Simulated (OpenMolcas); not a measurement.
# W²⁺ among point charges: CASSCF levels and susceptibility, part 2 of 2

How does a field of 6 point charges split the states of W²⁺, and what χT follows?

OpenMolcas 26.06; ANO-RCC-VDZP, DKH2, active space 4 electrons in 5 orbitals (5d), orbitals: per spin and parity. Surroundings: 6 point charges of -1.5 e arranged as an octahedron (Oh), 1.95 Å from the ion. The active orbitals were held to one l. Earlier steps stand in the parts before.

## (6) State interaction with spin-orbit coupling

Contents of a.inp:

```
&RASSI
NrOfJobIphs=3 5 45 50
1 2 3 4 5
1 2 3 4 5 6 7 8 9 10 11 12 13 14 15 16 17 18 19 20 21 22 23 24 25 26 27
28 29 30 31 32 33 34 35 36 37 38 39 40 41 42 43 44 45
1 2 3 4 5 6 7 8 9 10 11 12 13 14 15 16 17 18 19 20 21 22 23 24 25 26 27
28 29 30 31 32 33 34 35 36 37 38 39 40 41 42 43 44 45 46 47 48 49 50
IphNames
JOB001
JOB002
JOB003
EJob
SpinOrbit
DIPRint=1.0
SOCoupling=1000.0
Subsets=2
Property=9
'ANGMOM' 1 'ANGMOM' 2 'ANGMOM' 3 'MLTPL  1' 1 'MLTPL  1' 2 'MLTPL  1' 3
'AMFI' 1 'AMFI' 2 'AMFI' 3
SOProperty=3
'ANGMOM' 1 'ANGMOM' 2 'ANGMOM' 3
```

What it wrote:

```text
SPIN-FREE ENERGIES:
  (Shifted by EMIN (a.u.) =     -16131.6217361127)

 SF State       Relative EMIN(au)   Rel lowest level(eV)    D:o, cm**(-1)      L_eff

     6             0.0000000000        0.0000000000              0.0000         3.8
     7             0.0000000000        0.0000000000              0.0000         3.8
     8             0.0000000000        0.0000000000              0.0000         3.8
     1             0.0212675420        0.5787193002           4667.6859         2.0
     2             0.0212675420        0.5787193002           4667.6859         2.0
    51             0.0329285995        0.8960328402           7226.9922         4.5
    52             0.0329285995        0.8960328402           7226.9922         4.5
    53             0.0329285995        0.8960328402           7226.9922         4.5
    54             0.0371200960        1.0100892700           8146.9194         4.7
    55             0.0371200960        1.0100892700           8146.9194         4.7
    56             0.0690711894        1.8795228132          15159.3738         3.7
     9             0.0828511894        2.2544957155          18183.7343         4.8
    10             0.0828511894        2.2544957155          18183.7343         4.8
    12             0.0829894663        2.2582584209          18214.0825         3.9
    13             0.0829894663        2.2582584209          18214.0825         3.9
    11             0.0829894663        2.2582584209          18214.0825         3.9
    14             0.0861085528        2.3431330893          18898.6429         3.7
    15             0.0861085528        2.3431330893          18898.6429         3.7
    16             0.0861085528        2.3431330893          18898.6429         3.7
    17             0.0922726962        2.5108679770          20251.5160         4.0
    18             0.0962631688        2.6194542666          21127.3235         3.0
    20             0.1066208650        2.9013015389          23400.5750         3.0
    19             0.1066208650        2.9013015389          23400.5750         3.0
    57             0.1131524480        3.0790349669          24834.0918         5.1
    58             0.1131524480        3.0790349669          24834.0918         5.1
    59             0.1131524480        3.0790349669          24834.0918         5.1
    60             0.1138034272        3.0967490138          24976.9652         5.7
     4             0.1151221653        3.1326337051          25266.3948         2.0
     5             0.1151221653        3.1326337051          25266.3948         2.0
     3             0.1151221653        3.1326337051          25266.3948         2.0
    61             0.1214043110        3.3035795992          26645.1664         4.7
    62             0.1214043110        3.3035795992          26645.1664         4.7
    63             0.1214043110        3.3035795992          26645.1664         4.7
    64             0.1297415581        3.5304476495          28474.9806         3.8
    65             0.1297415581        3.5304476495          28474.9806         3.8
    22             0.1368621728        3.7242094467          30037.7749         3.4
    21             0.1368621728        3.7242094467          30037.7749         3.4
    23             0.1368621728        3.7242094467          30037.7749         3.4
    24             0.1405951323        3.8257884482          30857.0648         2.9
    25             0.1405951323        3.8257884482          30857.0648         2.9
Eigenvalues of complex Hamiltonian:
   -----------------------------------
  (Shifted by EMIN (a.u.) =     -16131.6217361127)

 SO State       Relative EMIN(au)   Rel lowest level(eV)    D:o, cm**(-1)     J-value

     1            -0.0215809858        0.0000000000              0.0000         2.9
     2            -0.0125217395        0.2465146523           1988.2748         3.0
     3            -0.0125217395        0.2465146502           1988.2747         2.9
     4            -0.0125217396        0.2465146489           1988.2747         3.0
     5            -0.0041226815        0.4750646631           3831.6549         3.0
     6            -0.0041226815        0.4750646629           3831.6549         2.6
     7            -0.0031666859        0.5010786284           4041.4717         3.3
     8            -0.0031666859        0.5010786275           4041.4717         2.9
     9            -0.0031666859        0.5010786288           4041.4717         2.9
    10             0.0193291105        1.1132204326           8978.7283         2.4
    11             0.0204530886        1.1438054349           9225.4130         2.4
    12             0.0204530886        1.1438054353           9225.4130         2.3
    13             0.0204530886        1.1438054354           9225.4130         2.4
    14             0.0219069500        1.1833670194           9544.4987         2.4
    15             0.0219069500        1.1833670180           9544.4987         2.4
    16             0.0231903528        1.2182901888           9826.1730         2.0
    17             0.0231903529        1.2182901897           9826.1731         2.6
    18             0.0231903528        1.2182901875           9826.1730         2.6
    19             0.0236624434        1.2311364277           9929.7850         2.3
    20             0.0288943151        1.3735029097          11078.0481         2.9
    21             0.0288943151        1.3735029104          11078.0481         3.8
    22             0.0288943151        1.3735029089          11078.0481         3.8
    23             0.0327617419        1.4787409547          11926.8501         3.6
    24             0.0327617419        1.4787409536          11926.8501         3.8
    25             0.0626367092        2.2916802284          18483.6476         3.2
    26             0.0731941755        2.5789635205          20800.7436         3.6
    27             0.0731941756        2.5789635253          20800.7436         3.6
    28             0.0731941756        2.5789635229          20800.7436         3.2
    29             0.0766173878        2.6721138737          21552.0519         3.4
    30             0.0766173879        2.6721138775          21552.0519         3.4
    31             0.0766173879        2.6721138754          21552.0519         3.1
    32             0.0773904568        2.6931501525          21721.7209         3.2
    33             0.0794460340        2.7490852580          22172.8679         3.3
    34             0.0794460341        2.7490852615          22172.8680         3.3
    35             0.0810223796        2.7919798082          22518.8358         3.6
    36             0.0810223797        2.7919798091          22518.8358         4.4
    37             0.0810223797        2.7919798101          22518.8358         3.6
    38             0.0817927154        2.8129417111          22687.9050         3.6
    39             0.0817927153        2.8129417094          22687.9050         2.7
    40             0.0817927153        2.8129417087          22687.9049         3.6
    41             0.0840272162        2.8737455765          23178.3212         2.8
Weights of the five most important spin-orbit-free states for each spin-orbit state.

 SO State  Total energy (au)           Spin-free states, spin, and weights
 -------------------------------------------------------------------------------------------------------
    1        -0.021581       6 1.0  0.2589    7 1.0  0.2589    8 1.0  0.2589    1 2.0  0.0699    2 2.0  0.0699
    2        -0.012522       7 1.0  0.4092    8 1.0  0.3897    2 2.0  0.1292    1 2.0  0.0245    6 1.0  0.0206
    3        -0.012522       8 1.0  0.4095    6 1.0  0.4090    2 2.0  0.0938    1 2.0  0.0599   17 1.0  0.0047
    4        -0.012522       7 1.0  0.4093    6 1.0  0.3898    1 2.0  0.1461    8 1.0  0.0203    2 2.0  0.0076
    5        -0.004123       6 1.0  0.4414    8 1.0  0.3502    1 2.0  0.0741    2 2.0  0.0741   55 0.0  0.0198
    6        -0.004123       7 1.0  0.5244    8 1.0  0.1843    6 1.0  0.0930    2 2.0  0.0741    1 2.0  0.0741
    7        -0.003167       6 1.0  0.4070    8 1.0  0.3469    7 1.0  0.0769    1 2.0  0.0468   53 0.0  0.0429
    8        -0.003167       7 1.0  0.4036    8 1.0  0.2379    6 1.0  0.1893    1 2.0  0.0446    2 2.0  0.0372
    9        -0.003167       7 1.0  0.3503    8 1.0  0.2460    6 1.0  0.2345    2 2.0  0.0505    1 2.0  0.0313
   10         0.019329       1 2.0  0.4918    2 2.0  0.4918   26 1.0  0.0022   25 1.0  0.0022   24 1.0  0.0022
   11         0.020453       1 2.0  0.7433    2 2.0  0.1246   51 0.0  0.0510    7 1.0  0.0224    8 1.0  0.0223
   12         0.020453       1 2.0  0.5179    2 2.0  0.3500   53 0.0  0.0517    8 1.0  0.0224    6 1.0  0.0224
```

These steps took 22 s in all on 1 thread, shared host.

States without spin-orbit coupling:

```csv
state,degeneracy,E (cm-1),free-ion L (%)
3T1,3,0,H (38)
5E,2,4668,D (100)
1T2,3,7227,G (51)
1E,2,8147,I (53)
1A1,1,15159,G (45)
3E,2,18184,H (84)
3T1,3,18214,H (46)
3T2,3,18899,F (55)
3A1,1,20252,G (100)
3A2,1,21127,F (100)
3E,2,23401,D (57)
1T2,3,24834,I (60)
1A2,1,24977,I (89)
5T2,3,25266,D (100)
1T1,3,26645,G (43)
1E,2,28475,D (43)
3T1,3,30038,P (30)
3T2,3,30857,F (40)
1A1,1,36128,G (79)
1T1,3,38403,G (55)
1T2,3,39694,F (57)
3T1,3,39809,H (54)
3T2,3,40262,H (60)
3E,2,41915,G (45)
```

With spin-orbit coupling:

```
E (cm-1)  Degeneracy  Label  2S+1
     0.0           1     A1     3
    1988           3     T1     3
    3832           2      E     3
    4041           3     T2     3
    8979           1     A2     5
    9225           3     T2     5
    9544           2      E     5
    9826           3     T1     5
    9930           1     A1     5
   11078           3     T2     1
   11927           2      E     1
   18484           1     A1     1
   20801           3     T1     3
   21552           3     T1     3
   21722           1     A1     3
   22173           2      E     3
   22519           3     T2     3
   22688           3     T1     3
   23178           3     T2     3
   23629           2      E     3
   23691           3     T2     3
   24474           3     T2     3
   24513           3     T1     3
   24554           1     A2     3
```

The table of states holds 24 of 43 computed; the rest, higher up, is left out.

Powder χT (cm³ K/mol): 0.00 at 2 K, 0.01 at 5 K, 0.01 at 10 K, 0.03 at 20 K, 0.06 at 50 K, 0.13 at 100 K, 0.19 at 150 K, 0.26 at 200 K, 0.32 at 250 K, 0.39 at 300 K.

A ligand-field fit to the states below 45000 cm-1 gives 10Dq = 20962 cm-1, B = 625 cm-1 and C = 2573 cm-1 (C/B = 4.12), with a deviation of 412 cm-1.

Orbitals of the lowest block (energies include the constant potential of the surroundings):

| shell | space | energy (hartree) | mean occupation | ⟨r²⟩ (bohr²) |
| --- | --- | --- | --- | --- |
| 1s | inactive | -2561.8486 | 2.000 | 0.000431 |
| 2s | inactive | -446.1920 | 2.000 | 0.00704 |
| 2p | inactive | -391.5315 | 6.000 | 0.00582 |
| 3s | inactive | -103.6963 | 2.000 | 0.0460 |
| 3p | inactive | -87.1074 | 6.000 | 0.0466 |
| 3d | inactive | -67.2336 | 10.000 | 0.0390 |
| 4s | inactive | -21.1818 | 2.000 | 0.229 |
| 4p | inactive | -15.6111 | 6.000 | 0.259 |
| 4d | inactive | -8.2613 | 10.000 | 0.304 |
| 4f | inactive | -0.0794 | 14.000 | 0.444 |
| 5s | inactive | -1.6704 | 2.000 | 1.32 |
| 5p | inactive | -0.1711 | 6.000 | 1.77 |
| 5d | RAS2 |  | 4.000 | 4.95 |

## (7) Outcome

This closing draws on all 2 parts.

| quantity | value |
| --- | --- |
| method | CASSCF |
| spin-free ground state | 3T1, 3-fold in its orbital part |
| first state of the same spin within the active space | 3E at 18200 cm⁻¹ |
| lowest level | 1-fold A1 |
| next level | 1988.3 cm⁻¹ |
| χT at 300 K | 0.39 cm³ K/mol |
| effective moment at 300 K | 1.76 μB |

In words: The spin-free ground state (3T1) comes to 38 % from free-ion H terms and has less than the highest spin computed. χT at 300 K is 0.39, against 1.00 cm³ K/mol for the spin alone, so spin-orbit coupling lowers it. A ligand-field fit to the states below 45000 cm-1 gives 10Dq = 20962 cm-1, B = 625 cm-1 and C = 2573 cm-1 (C/B = 4.12), with a deviation of 412 cm-1. The field of point charges can differ much from that of real complexes. With metal d orbitals alone active, the gaps between spin states are rough; where two lie within a few thousand cm-1, their order is open. Point charges carry no covalency, so the field is a model and not that of real ligands.
